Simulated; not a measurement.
# Y2C: lattice vibrations and screening, part 2 of 4

The task, for Y2C: relax the cell, relax to small forces and stress, get the zone-centre modes and read the electric field gradients at the nuclei.

DFT PBEsol, scalar-relativistic, plane waves, PAW.

## (3) Relaxing cell and atoms

input.yaml reads:

```yaml
crystal:
  lattice:
    - [1.812415, 1.0463982881, 5.988]
    - [-1.812415, 1.0463982881, 5.988]
    - [0.0, -2.0927965763, 5.988]
  atoms:
    - { symbol: "Y", position: [0.25793, 0.25793, 0.25793] }
    - { symbol: "Y", position: [0.74207, 0.74207, 0.74207] }
    - { symbol: C, position: [0.0, 0.0, 0.0] }
basis:
  ecutwfc: 420
kpoints:
  mp_grid: { grid: [15, 15, 15] }
hamiltonian:
  xc: pbesol
scf:
  occupations: { method: gaussian, width: 0.1 }
output:
  forces: true
  stress: true
  eigenvalues: true
  write_density: true
  write_potential: true
  elf: true
  volumetric_format: npy
relax:
  adjacent_minimum: "off"
  f_tol: 0.005
  max_steps: 80
  cell: { stress_tol: 0.05 }
```

The run is started by

```
$ dft run input.yaml --threads 1 --pin off --max-ram 2560MiB --backend cpu --events-out ev --progress --plain --runs-dir out
```

What it wrote:

```text
Warning: RAYON_NUM_THREADS=1 ignored (pool sized by the plan → 1); use --threads N
basis.fft_grid_basis auto: the FFT boxes are laid along the combinations [[1, -1, 0], [0, 1, 0], [0, -1, 1]] of the cell's own vectors, 3.625, 6.343 and 3.625 Å long. The dense box has 25×45×25 points. Along the cell's own vectors, as sized, it would have 45×45×45, 3.24 times as many. Of the 12 symmetry operations that the crystal satisfies within crystal.symmetry.tolerance (time reversal apart; of a slab, those that keep its plane) the dense box along the cell's own vectors carries 12, and the one as laid loses 8 of those. basis.fft_grid_basis: typed keeps the cell's own vectors: state it where this run's energies or levels are differenced outside the engine with another run's, or held beside a run that keeps those vectors. Those combinations have planes normal to reciprocal vector 3, as the cell's own vectors have. Each planar average written beside output.write_density, output.write_potential has a row for each plane of the box: 25. The volumetric files lie along those combinations, not along the cell's own vectors: a cube or XSF file states them, and fields.json those of NumPy files.
Engine: dft, x86_64-unknown-linux-gnu
Pseudopotentials: kind: paw
Pseudopotential: Y, paw, valence charge 11, recommended cutoff 420 eV (normal), Y.paw
Pseudopotential: C, paw, valence charge 4, recommended cutoff 420 eV (normal), C.paw
Functional definition: PBEsol
  exchange = pbesol_x
  correlation = pbesol_c
Crystal: 3 atoms, lattice volume = 68.138 Å³
Basis set: ecut = 420 eV, 1299 PW (Γ), FFT grids on a1−a2, a2, −a2+a3, exchange–correlation on 50×90×50 points (8 copies of the dense FFT grid, shifted against one another)
Bands: 17, of which v1, the nominal top of the filled ones, is band 13 counted from 1 (12 counted from 0)
Symmetry: 12 space group operations
Space group: R-3m (ITA 166), of the structure as read, at distance tolerance 4.1e-5 Å
k-points: 344 of 3375
Non-local potential: Y, projectors of the file, l = 0: 3, l = 1: 2, l = 2: 2, l = 3: 1
Non-local potential: C, projectors of the file, l = 0: 2, l = 1: 2, l = 2: 1
PAW form: soft (Blöchl's): semilocal exchange-correlation on the pseudo side does not see the compensation charge
PAW frozen core: Y, regenerated for the run's functional, and the local potential with it (the file was generated under x = pbe(κ = 0.804, μ = 0.2195149727645171), c = pbe(β = 0.06672455060314922))
PAW frozen core: C, regenerated for the run's functional, and the local potential with it (the file was generated under x = pbe(κ = 0.804, μ = 0.2195149727645171), c = pbe(β = 0.06672455060314922))
PAW one-centre angular grid: Y, 590 points (default); XC on 64 Gauss nodes
PAW one-centre angular grid: C, 110 points (default); XC on 64 Gauss nodes
Initial density: superposition of atomic densities (neutral atoms: chi_scale 0, normalization atom), corrected by the library's trained network
Initial wavefunctions: pseudopotential atomic-orbital guess
Functional: x = pbesol(κ = 0.804, μ = 0.12345679012345678), c = pbesol(β = 0.046)
SCF iter   1: F=—  HF=-7837.792859 eV  |F-HF|=—  |Δ(HF+E_count)|=         —  Δρ=6.70e-3  dr2=4.58e-2  ethr=1.77e-3  ⟨swp⟩=4.5  Hψ=26064  notcnv=0
preconditioner: auto → Kerker (q_TF=auto, 2.324 Å⁻¹)  [metal: Δε(μ)=0.011 eV  Ē_g=4.917 eV  σ=0.100 eV  W_gap=0.06  n_scr=16 (ndim 8)  ℏωp=14.2 eV  f_vac=0.000  D(μ)=3.40/eV (n_scr^D=28)]
SCF iter   2: F=—  HF=-7837.782383 eV  |F-HF|=—  |Δ(HF+E_count)|=   1.05e-2  Δρ=1.37e-3  dr2=1.10e-3  ethr=1.76e-4  ⟨swp⟩=1.8  Hψ=9148  notcnv=0
SCF iter   3: F=—  HF=-7837.782525 eV  |F-HF|=—  |Δ(HF+E_count)|=   1.42e-4  Δρ=7.25e-4  dr2=3.65e-4  ethr=4.24e-6  ⟨swp⟩=2.0  Hψ=6898  notcnv=0
SCF iter   4: F=—  HF=-7837.782557 eV  |F-HF|=—  |Δ(HF+E_count)|=   3.25e-5  Δρ=1.09e-4  dr2=1.28e-5  ethr=1.40e-6  ⟨swp⟩=2.9  Hψ=9766  notcnv=0
SCF iter   5: F=—  HF=-7837.782556 eV  |F-HF|=—  |Δ(HF+E_count)|=   1.08e-6  Δρ=2.55e-5  dr2=1.01e-6  ethr=4.93e-8  ⟨swp⟩=2.2  Hψ=7952  notcnv=0
SCF iter   6: F=-7837.782556 eV  HF=-7837.782556 eV  |F-HF|=1.73e-8  |Δ(HF+E_count)|=   1.40e-7  Δρ=7.99e-6  dr2=4.88e-8  ethr=3.85e-10  ⟨swp⟩=9.0  Hψ=38814  notcnv=0
SCF 1 converged in 6 iterations: F = -7837.782556 eV  dr2 = 4.88e-8
relax step   1: F+E_penalty+E_count = -7837.78255612 eV  Δ(F+E_penalty+E_count) = +0.000e0 eV  max|allowed force component| = 5.367e-1 eV/Å  Δτ_max = 0.0000 Å  P = -2.831 GPa  Ω = 68.138 Å³  (6 SCF iters, dr2 threshold 1.00e-7 eV, accepted)
Crystal: 3 atoms, lattice volume = 68.107 Å³
Basis set: ecut = 420 eV, 1305 PW (Γ), FFT grids on a1−a2, a2, −a2+a3, exchange–correlation on 50×90×50 points (8 copies of the dense FFT grid, shifted against one another)
Initial density: handed on by an earlier stage of this run
Initial wavefunctions: those handed on with the density
SCF iter   1: F=—  HF=-7837.803840 eV  |F-HF|=—  |Δ(HF+E_count)|=         —  Δρ=2.58e-2  dr2=1.79e0  ethr=3.10e-3  ⟨swp⟩=7.2  Hψ=34834  notcnv=0
preconditioner: auto → Kerker (q_TF=auto, 2.324 Å⁻¹)  [metal: Δε(μ)=0.001 eV  Ē_g=5.588 eV  σ=0.100 eV  W_gap=0.01  n_scr=16 (ndim 8)  ℏωp=14.2 eV  f_vac=0.000  D(μ)=2.98/eV (n_scr^D=28)]
SCF iter   2: F=—  HF=-7837.574341 eV  |F-HF|=—  |Δ(HF+E_count)|=   2.29e-1  Δρ=1.18e-2  dr2=5.23e-1  ethr=3.10e-3  ⟨swp⟩=1.8  Hψ=9453  notcnv=0
SCF iter   3: F=—  HF=-7837.484285 eV  |F-HF|=—  |Δ(HF+E_count)|=   9.01e-2  Δρ=3.80e-3  dr2=4.87e-2  ethr=2.01e-3  ⟨swp⟩=2.0  Hψ=7236  notcnv=0
SCF iter   4: F=—  HF=-7837.475571 eV  |F-HF|=—  |Δ(HF+E_count)|=   8.71e-3  Δρ=1.32e-3  dr2=9.49e-4  ethr=1.87e-4  ⟨swp⟩=1.8  Hψ=8100  notcnv=0
SCF iter   5: F=—  HF=-7837.475437 eV  |F-HF|=—  |Δ(HF+E_count)|=   1.34e-4  Δρ=3.13e-4  dr2=1.15e-4  ethr=3.65e-6  ⟨swp⟩=2.0  Hψ=7702  notcnv=0
SCF iter   6: F=—  HF=-7837.475419 eV  |F-HF|=—  |Δ(HF+E_count)|=   1.79e-5  Δρ=9.08e-5  dr2=1.10e-5  ethr=4.43e-7  ⟨swp⟩=2.0  Hψ=7509  notcnv=0
SCF iter   7: F=-7837.475417 eV  HF=-7837.475417 eV  |F-HF|=6.06e-8  |Δ(HF+E_count)|=   1.89e-6  Δρ=1.57e-5  dr2=2.72e-7  ethr=1.15e-9  ⟨swp⟩=8.0  Hψ=43798  notcnv=0
SCF 2 converged in 7 iterations: F = -7837.475417 eV  dr2 = 2.72e-7
relax step   2: F+E_penalty+E_count = -7837.47541710 eV  Δ(F+E_penalty+E_count) = +3.071e-1 eV  max|allowed force component| = 2.427e0 eV/Å  Δτ_max = 0.1931 Å  P = +6.224 GPa  Ω = 68.107 Å³  energy of the carried Pulay correction = +1.370e-5 eV  (7 SCF iters, dr2 threshold 3.00e-7 eV, rejected (line search))
Crystal: 3 atoms, lattice volume = 67.586 Å³
SCF iter   1: F=—  HF=-7838.017458 eV  |F-HF|=—  |Δ(HF+E_count)|=         —  Δρ=2.13e-2  dr2=1.01e0  ethr=3.10e-3  ⟨swp⟩=7.2  Hψ=31184  notcnv=0
preconditioner: auto → Kerker (q_TF=auto, 2.327 Å⁻¹)  [metal: Δε(μ)=0.007 eV  Ē_g=4.763 eV  σ=0.100 eV  W_gap=0.04  n_scr=16 (ndim 8)  ℏωp=14.3 eV  f_vac=0.000  D(μ)=3.02/eV (n_scr^D=28)]
SCF iter   2: F=—  HF=-7837.880738 eV  |F-HF|=—  |Δ(HF+E_count)|=   1.37e-1  Δρ=8.87e-3  dr2=2.46e-1  ethr=3.10e-3  ⟨swp⟩=1.5  Hψ=9015  notcnv=0
SCF iter   3: F=—  HF=-7837.836032 eV  |F-HF|=—  |Δ(HF+E_count)|=   4.47e-2  Δρ=3.73e-3  dr2=6.18e-2  ethr=9.46e-4  ⟨swp⟩=2.0  Hψ=7203  notcnv=0
SCF iter   4: F=—  HF=-7837.822515 eV  |F-HF|=—  |Δ(HF+E_count)|=   1.35e-2  Δρ=1.31e-3  dr2=1.00e-3  ethr=2.38e-4  ⟨swp⟩=2.1  Hψ=7279  notcnv=0
SCF iter   5: F=—  HF=-7837.822229 eV  |F-HF|=—  |Δ(HF+E_count)|=   2.85e-4  Δρ=3.14e-4  dr2=1.06e-4  ethr=3.86e-6  ⟨swp⟩=2.0  Hψ=8933  notcnv=0
SCF iter   6: F=—  HF=-7837.822215 eV  |F-HF|=—  |Δ(HF+E_count)|=   1.39e-5  Δρ=4.94e-5  dr2=2.24e-6  ethr=4.09e-7  ⟨swp⟩=2.0  Hψ=7493  notcnv=0
SCF iter   7: F=—  HF=-7837.822216 eV  |F-HF|=—  |Δ(HF+E_count)|=   7.98e-7  Δρ=1.22e-5  dr2=1.33e-7  ethr=8.63e-9  ⟨swp⟩=2.4  Hψ=9319  notcnv=0
SCF iter   8: F=—  HF=-7837.822216 eV  |F-HF|=—  |Δ(HF+E_count)|=   1.39e-8  Δρ=2.05e-6  dr2=3.13e-9  ethr=5.13e-10  ⟨swp⟩=2.8  Hψ=9825  notcnv=0
SCF iter   9: F=—  HF=-7837.822216 eV  |F-HF|=—  |Δ(HF+E_count)|=  1.82e-12  Δρ=4.26e-7  dr2=1.48e-10  ethr=1.20e-11  ⟨swp⟩=2.5  Hψ=9632  notcnv=0
SCF iter  10: F=-7837.822216 eV  HF=-7837.822216 eV  |F-HF|=4.55e-12  |Δ(HF+E_count)|=  2.55e-11  Δρ=7.23e-8  dr2=3.30e-12  ethr=1.00e-12  ⟨swp⟩=5.5  Hψ=25447  notcnv=0
the search or the solves at the SCF's close seem to have found levels that the self-consistency loop had missed (the run counts 1). By its estimate they hold under 1e-12 electrons; where the run keeps them, the occupations were computed again with them
SCF 3 converged in 10 iterations: F = -7837.822216 eV  dr2 = 3.30e-12
relax step   3: F+E_penalty+E_count = -7837.82221602 eV  Δ(F+E_penalty+E_count) = -3.966e-2 eV  max|allowed force component| = 3.215e-2 eV/Å  Δτ_max = 0.0380 Å  P = -0.878 GPa  Ω = 67.586 Å³  energy of the carried Pulay correction = +2.503e-4 eV  (10 SCF iters, accepted)
Crystal: 3 atoms, lattice volume = 66.794 Å³
Basis set: ecut = 420 eV, 1293 PW (Γ), FFT grids on a1−a2, a2, −a2+a3, exchange–correlation on 50×90×50 points (8 copies of the dense FFT grid, shifted against one another)
iter 1 solved again at ethr=2.09e-5 eV; its pass at ethr=3.10e-3 eV (dr2=5.43e-3 eV) is discarded
SCF iter   1: F=—  HF=-7837.827340 eV  |F-HF|=—  |Δ(HF+E_count)|=         —  Δρ=1.80e-3  dr2=5.52e-3  ethr=2.09e-5  ⟨swp⟩=1.2  Hψ=38043  notcnv=0
preconditioner: auto → Kerker (q_TF=auto, 2.331 Å⁻¹)  [metal: Δε(μ)=0.007 eV  Ē_g=5.099 eV  σ=0.100 eV  W_gap=0.04  n_scr=16 (ndim 8)  ℏωp=14.4 eV  f_vac=0.000  D(μ)=3.09/eV (n_scr^D=28)]
SCF iter   2: F=—  HF=-7837.826498 eV  |F-HF|=—  |Δ(HF+E_count)|=   8.42e-4  Δρ=5.95e-4  dr2=9.11e-4  ethr=2.09e-5  ⟨swp⟩=2.0  Hψ=7359  notcnv=0
SCF iter   3: F=—  HF=-7837.826362 eV  |F-HF|=—  |Δ(HF+E_count)|=   1.37e-4  Δρ=2.99e-4  dr2=2.58e-4  ethr=3.50e-6  ⟨swp⟩=1.0  Hψ=5848  notcnv=0
SCF iter   4: F=—  HF=-7837.826308 eV  |F-HF|=—  |Δ(HF+E_count)|=   5.42e-5  Δρ=5.20e-5  dr2=2.82e-6  ethr=9.92e-7  ⟨swp⟩=2.0  Hψ=6344  notcnv=0
SCF iter   5: F=-7837.826307 eV  HF=-7837.826307 eV  |F-HF|=9.74e-8  |Δ(HF+E_count)|=   7.77e-7  Δρ=1.61e-5  dr2=1.83e-7  ethr=1.15e-9  ⟨swp⟩=10.2  Hψ=43673  notcnv=0
SCF 4 converged in 5 iterations: F = -7837.826307 eV  dr2 = 1.83e-7
relax step   4: F+E_penalty+E_count = -7837.82630674 eV  Δ(F+E_penalty+E_count) = -4.091e-3 eV  max|allowed force component| = 3.055e-2 eV/Å  Δτ_max = 0.0021 Å  P = +0.167 GPa  Ω = 66.794 Å³  energy of the carried Pulay correction = +6.128e-4 eV  (5 SCF iters, dr2 threshold 3.00e-7 eV, accepted)
Crystal: 3 atoms, lattice volume = 66.942 Å³
iter 1 solved again at ethr=1.36e-6 eV; its pass at ethr=3.10e-3 eV (dr2=3.54e-4 eV) is discarded
SCF iter   1: F=—  HF=-7837.826416 eV  |F-HF|=—  |Δ(HF+E_count)|=         —  Δρ=4.20e-4  dr2=3.24e-4  ethr=1.36e-6  ⟨swp⟩=2.0  Hψ=36859  notcnv=0
preconditioner: auto → Kerker (q_TF=auto, 2.330 Å⁻¹)  [metal: Δε(μ)=0.006 eV  Ē_g=5.062 eV  σ=0.100 eV  W_gap=0.03  n_scr=16 (ndim 8)  ℏωp=14.4 eV  f_vac=0.000  D(μ)=3.09/eV (n_scr^D=28)]
SCF iter   2: F=—  HF=-7837.826368 eV  |F-HF|=—  |Δ(HF+E_count)|=   4.86e-5  Δρ=1.16e-4  dr2=4.35e-5  ethr=1.24e-6  ⟨swp⟩=2.0  Hψ=7385  notcnv=0
SCF iter   3: F=—  HF=-7837.826363 eV  |F-HF|=—  |Δ(HF+E_count)|=   4.80e-6  Δρ=6.30e-5  dr2=1.28e-5  ethr=1.67e-7  ⟨swp⟩=1.0  Hψ=5848  notcnv=0
SCF iter   4: F=-7837.826360 eV  HF=-7837.826360 eV  |F-HF|=2.23e-7  |Δ(HF+E_count)|=   3.06e-6  Δρ=1.48e-5  dr2=2.94e-7  ethr=1.15e-9  ⟨swp⟩=7.5  Hψ=43092  notcnv=0
SCF 5 converged in 4 iterations: F = -7837.826360 eV  dr2 = 2.94e-7
relax step   5: F+E_penalty+E_count = -7837.82635965 eV  Δ(F+E_penalty+E_count) = -5.291e-5 eV  max|allowed force component| = 1.831e-2 eV/Å  Δτ_max = 0.0003 Å  P = -0.051 GPa  Ω = 66.942 Å³  energy of the carried Pulay correction = +5.446e-4 eV  (4 SCF iters, dr2 threshold 3.00e-7 eV, accepted)
Crystal: 3 atoms, lattice volume = 66.924 Å³
iter 1 solved again at ethr=1.21e-7 eV; its pass at ethr=3.10e-3 eV (dr2=3.14e-5 eV) is discarded
SCF iter   1: F=—  HF=-7837.826401 eV  |F-HF|=—  |Δ(HF+E_count)|=         —  Δρ=1.20e-4  dr2=2.88e-5  ethr=1.21e-7  ⟨swp⟩=2.0  Hψ=36913  notcnv=0
preconditioner: auto → Kerker (q_TF=auto, 2.331 Å⁻¹)  [metal: Δε(μ)=0.005 eV  Ē_g=5.072 eV  σ=0.100 eV  W_gap=0.03  n_scr=16 (ndim 8)  ℏωp=14.4 eV  f_vac=0.000  D(μ)=3.09/eV (n_scr^D=28)]
SCF iter   2: F=—  HF=-7837.826398 eV  |F-HF|=—  |Δ(HF+E_count)|=   3.06e-6  Δρ=4.21e-5  dr2=5.15e-6  ethr=1.11e-7  ⟨swp⟩=2.0  Hψ=7315  notcnv=0
SCF iter   3: F=—  HF=-7837.826397 eV  |F-HF|=—  |Δ(HF+E_count)|=   8.49e-7  Δρ=1.83e-5  dr2=1.25e-6  ethr=1.98e-8  ⟨swp⟩=1.1  Hψ=5884  notcnv=0
SCF iter   4: F=-7837.826397 eV  HF=-7837.826397 eV  |F-HF|=2.05e-8  |Δ(HF+E_count)|=   3.13e-7  Δρ=4.06e-6  dr2=2.81e-8  ethr=1.95e-10  ⟨swp⟩=6.5  Hψ=34611  notcnv=0
SCF 6 converged in 4 iterations: F = -7837.826397 eV  dr2 = 2.81e-8
relax step   6: F+E_penalty+E_count = -7837.82639692 eV  Δ(F+E_penalty+E_count) = -3.727e-5 eV  max|allowed force component| = 1.022e-3 eV/Å  Δτ_max = 0.0005 Å  P = -0.002 GPa  Ω = 66.924 Å³  energy of the carried Pulay correction = +5.532e-4 eV  (4 SCF iters, dr2 threshold 5.07e-8 eV, accepted)
Basis set: ecut = 420 eV, 1293 PW (Γ), FFT grids on a1−a2, a2, −a2+a3, exchange–correlation on 48×90×48 points (8 copies of the dense FFT grid, shifted against one another)
Initial wavefunctions: pseudopotential atomic-orbital guess (no wavefunctions were taken with the density)
iter 1 solved again at ethr=4.58e-7 eV; its pass at ethr=3.10e-3 eV (dr2=1.19e-4 eV) is discarded
SCF iter   1: F=—  HF=-7837.826010 eV  |F-HF|=—  |Δ(HF+E_count)|=         —  Δρ=5.48e-5  dr2=2.41e-7  ethr=4.58e-7  ⟨swp⟩=3.1  Hψ=40459  notcnv=0
preconditioner: auto → Kerker (q_TF=auto, 2.331 Å⁻¹)  [metal: Δε(μ)=0.006 eV  Ē_g=5.070 eV  σ=0.100 eV  W_gap=0.04  n_scr=16 (ndim 8)  ℏωp=14.4 eV  f_vac=0.000  D(μ)=3.09/eV (n_scr^D=28)]
SCF iter   2: F=—  HF=-7837.826010 eV  |F-HF|=—  |Δ(HF+E_count)|=   2.80e-8  Δρ=2.89e-5  dr2=7.47e-8  ethr=9.27e-10  ⟨swp⟩=2.1  Hψ=9299  notcnv=0
SCF iter   3: F=—  HF=-7837.826011 eV  |F-HF|=—  |Δ(HF+E_count)|=   2.33e-7  Δρ=3.62e-6  dr2=4.91e-9  ethr=2.87e-10  ⟨swp⟩=2.0  Hψ=7375  notcnv=0
SCF iter   4: F=—  HF=-7837.826011 eV  |F-HF|=—  |Δ(HF+E_count)|=   1.25e-9  Δρ=7.67e-7  dr2=7.53e-10  ethr=1.89e-11  ⟨swp⟩=2.0  Hψ=7440  notcnv=0
SCF iter   5: F=—  HF=-7837.826011 eV  |F-HF|=—  |Δ(HF+E_count)|=  1.06e-10  Δρ=3.18e-7  dr2=4.30e-11  ethr=2.90e-12  ⟨swp⟩=3.0  Hψ=10204  notcnv=0
SCF iter   6: F=-7837.826011 eV  HF=-7837.826011 eV  |F-HF|=3.64e-12  |Δ(HF+E_count)|=  1.09e-11  Δρ=1.44e-7  dr2=8.44e-12  ethr=1.00e-12  ⟨swp⟩=5.0  Hψ=22614  notcnv=0
SCF 7 converged in 6 iterations: F = -7837.826011 eV  dr2 = 8.44e-12
relax step   7: F+E_penalty+E_count = -7837.82601068 eV  Δ(F+E_penalty+E_count) = +3.862e-4 eV  max|allowed force component| = 9.213e-4 eV/Å  Δτ_max = 0.0000 Å  P = -0.012 GPa  Ω = 66.924 Å³  stress off target by 1.99e-2 GPa  SCF on the basis re-selected at this cell (its energy is not comparable with the rows above)  (6 SCF iters)
basis re-selected at this cell: Δ(F+E_penalty+E_count) = +3.862e-4 eV, ΔP = -0.010 GPa vs the last step (what re-selecting the basis moved, of the pressure what is left beyond the Pulay correction that the steps carried, after the strain that the cell walked since its last selection, with what the two solves' SCF thresholds leave and, on support functions, any second-order correction that the steps lacked; it is no measure of the basis error at this ecutwfc). The dense FFT grid was sized anew with the basis: this SCF ran on 24×45×24 points, the steps before it on 25×45×25, so part of this shift can come from that change (see relax.cell in the input reference). This SCF's stress stands 1.99e-2 GPa from its target on what of the cell is left free (relax.cell.stress_tol is 5.00e-2 GPa) and its largest allowed force component is 9.21e-4 eV/Å (relax.f_tol is 5.00e-3 eV/Å): within both
SCF converged after 6 iterations
Free energy (F): -7837.826011 eV
Harris-Foulkes:  -7837.826011 eV  (|F-HF|=3.64e-12)
Internal energy: -7837.810549 eV  (E = F + TS)
E sigma→0 (E₀):  -7837.818280 eV
Entropy (-TS):   -0.015461 eV (-5.154 meV/atom)
Fermi energy:    9.824912 eV
--- Per-component energies (eV) ---
  E_band       = -204.426160
  E_kinetic    = 699.262085
  E_local      = -1421.790412  (includes V_loc(G=0)·N_el)
  E_nonlocal   = 129.626475
  E_hartree    = 480.494066
  E_xc         = -392.338010
  E_vxc        = -457.274625  (∫ρ·V_xc dr)
  E_paw        = -5641.601311  (= ΣΔE_a)
  E_vpaw       = -115.237893  (= ΣTr[D̂ρ^β])
  E_aug_tail   = 0.000009  (compensation charges beyond the density's cutoff)
  E_ewald      = -1691.782099
  E_core_change = 0.318646  (= ΣΔE_core)
  E_smearing   = -0.015461  (= −TS)
  E_closure    = 0.000000  (closes the sum)
  Σ components = -7837.826011   (vs F -7837.826011, Δ=0.00e0)
--- Forces (eV/Å), atoms counted from 1 ---
  atom   1  Y      0.00000000    -0.00000000     0.00092133
  atom   2  Y     -0.00000000     0.00000000    -0.00092133
  atom   3  C      0.00000000    -0.00000000     0.00000000
  max |Σ_I F_I| component: 9.25e-18 eV/Å
--- Stress (GPa, compression-positive) ---
       -0.019926       0.000000       0.000000
        0.000000      -0.019926      -0.000000
        0.000000      -0.000000       0.005107
  P = ⅓ Tr σ = -0.0116 GPa (-0.116 kbar)
--- Band table (eV; the first three rows and the last of 344) ---
  k-point 0: bands = ["-31.9915", "-31.9078", "-12.4332", "-11.8333", "-11.8333", "-11.7569", "-11.7569", "-11.7507", "0.6302", "6.3193", "7.8829", "8.4562", "8.4562", "11.9137", "11.9867", "11.9867", "13.8369"]
  k-point 1: bands = ["-31.9884", "-31.9064", "-12.4246", "-11.8621", "-11.8407", "-11.7797", "-11.7602", "-11.7493", "0.6718", "6.4076", "7.6757", "8.4776", "8.6461", "11.7991", "11.9647", "12.0516", "13.2117"]
  k-point 2: bands = ["-31.9795", "-31.9025", "-12.4008", "-11.9369", "-11.8611", "-11.8420", "-11.7701", "-11.7523", "0.7839", "6.6586", "7.3704", "8.5319", "8.8917", "11.3602", "12.1088", "12.2364", "12.5269"]
  k-point 343: bands = ["-31.9801", "-31.9150", "-12.3187", "-11.8998", "-11.8335", "-11.8281", "-11.7829", "-11.7677", "0.7907", "5.8738", "8.3809", "8.5250", "9.0437", "10.8286", "11.8739", "12.2499", "13.3282"]
--- Relaxed structure (6 steps of the walk, 5 accepted, 1 SCFs on fresh bases) ---
  F+E_penalty+E_count = -7837.82601068 eV   max|allowed force component| = 9.213e-4 eV/Å   (the final SCF, on the basis selected at the relaxed cell)
  cell:  # Å, volume = 66.9235 Å³
    - [1.7809354793434515, 1.0282235783913447, 6.091045418415318]
    - [-1.7809354793434515, 1.0282235783913447, 6.091045418415318]
    - [9.639989564040781e-35, -2.0564471568335487, 6.091045418406733]
  atoms:
    - { symbol: Y, position: [0.2601766415632846, 0.2601766415632846, 0.2601766415632846] }
    - { symbol: Y, position: [0.7398233584367151, 0.7398233584367151, 0.7398233584367153] }
    - { symbol: C, position: [1.2875554635248165e-19, 1.287555463524816e-19, 1.2875554634576177e-19] }
```

Wall time 3 min (1 thread of an x86-64 CPU, shared host); peak memory 0.67 GiB.

The steps of the relaxation:

| step | E - E(step 1) (eV/cell) | largest force component (eV/Å) | pressure (GPa) | volume (Å³) |
| --- | --- | --- | --- | --- |
| 1 | 0.0000 | 0.5367 | -2.83 | 68.14 |
| 2 | 0.3071 | 2.4267 | 6.22 | 68.11 |
| 3 | -0.0397 | 0.0322 | -0.88 | 67.59 |
| 4 | -0.0438 | 0.0306 | 0.17 | 66.79 |
| 5 | -0.0438 | 0.0183 | -0.05 | 66.94 |
| 6 | -0.0438 | 0.0010 | 0.00 | 66.92 |
| 7 | -0.0435 | 0.0009 | -0.01 | 66.92 |

Step 1 is the start. Step 7 repeats the geometry before it on a plane-wave basis chosen anew for that cell, so its energy need not be comparable with the rows above. Step 2 was tried and not accepted.

Lengths and angles in the start's conventional setting:

|  | before | after | change |
| --- | --- | --- | --- |
| a (Å) | 3.625 | 3.562 | -1.7 % |
| b (Å) | 3.625 | 3.562 | -1.7 % |
| c (Å) | 17.964 | 18.273 | +1.7 % |
| volume (Å³/atom) | 22.71 | 22.31 | -1.8 % |
| shortest distance (Å) | 2.493 | 2.453 | -1.6 % |
| space group (0.01 Å) | R-3m | R-3m | same |

Forces and stress were held to the start's 12 operations: a distortion of lower symmetry was not tested.

The maps below are laid out on this run's own conventional cell (a, b, c = 3.562, 3.562, 18.273 Å).

Density in a lattice plane of the grid's cell (edges 3.56 and 18.27 Å, at 0.000 of the third edge), which holds Y and C.

Ten even steps from '0' (0.06 e/Å³) to '9' (3.47 e/Å³):
```
100000
000000
000000
000000
970007
520002
000000
000100
000000
000000
000000
000100
000000
520002
970007
000000
000000
000000
100000
430003
```
Columns run along the first of these edges and rows up along the second, over one cell in 6 and 20 even steps from the bottom left corner. Atoms in the plane (fractional): Y at (1.00, 0.26), Y at (1.00, 0.74), C at (0.00, 0.00).

ELF in the same plane.

Values, 12 rows by 6 columns:
```
0.49 0.21 0.15 0.47 0.14 0.21
0.20 0.29 0.48 0.54 0.48 0.29
0.48 0.86 0.15 0.15 0.15 0.86
0.08 0.15 0.59 0.71 0.59 0.15
0.15 0.07 0.14 0.34 0.14 0.07
0.86 0.77 0.50 0.34 0.50 0.77
0.15 0.07 0.14 0.34 0.14 0.07
0.08 0.15 0.59 0.71 0.59 0.15
0.48 0.86 0.15 0.15 0.15 0.86
0.20 0.29 0.48 0.54 0.48 0.29
0.49 0.21 0.14 0.47 0.15 0.21
0.01 0.78 0.60 0.13 0.60 0.78
```
Columns run along the first of these edges and rows up along the second, over one cell in 6 and 12 even steps from the bottom left corner. Atoms in the plane (fractional): Y at (1.00, 0.26), Y at (1.00, 0.74), C at (0.00, 0.00).

Both are smooth fields of the valence electrons: close to the nuclei they are not physical.

Outside the cores ELF peaks at 0.86 between the atoms, 2.7 Å from Y; 0.82 in the shell around C, 0.8 Å from C.

(Continued in part 3 of 4.)
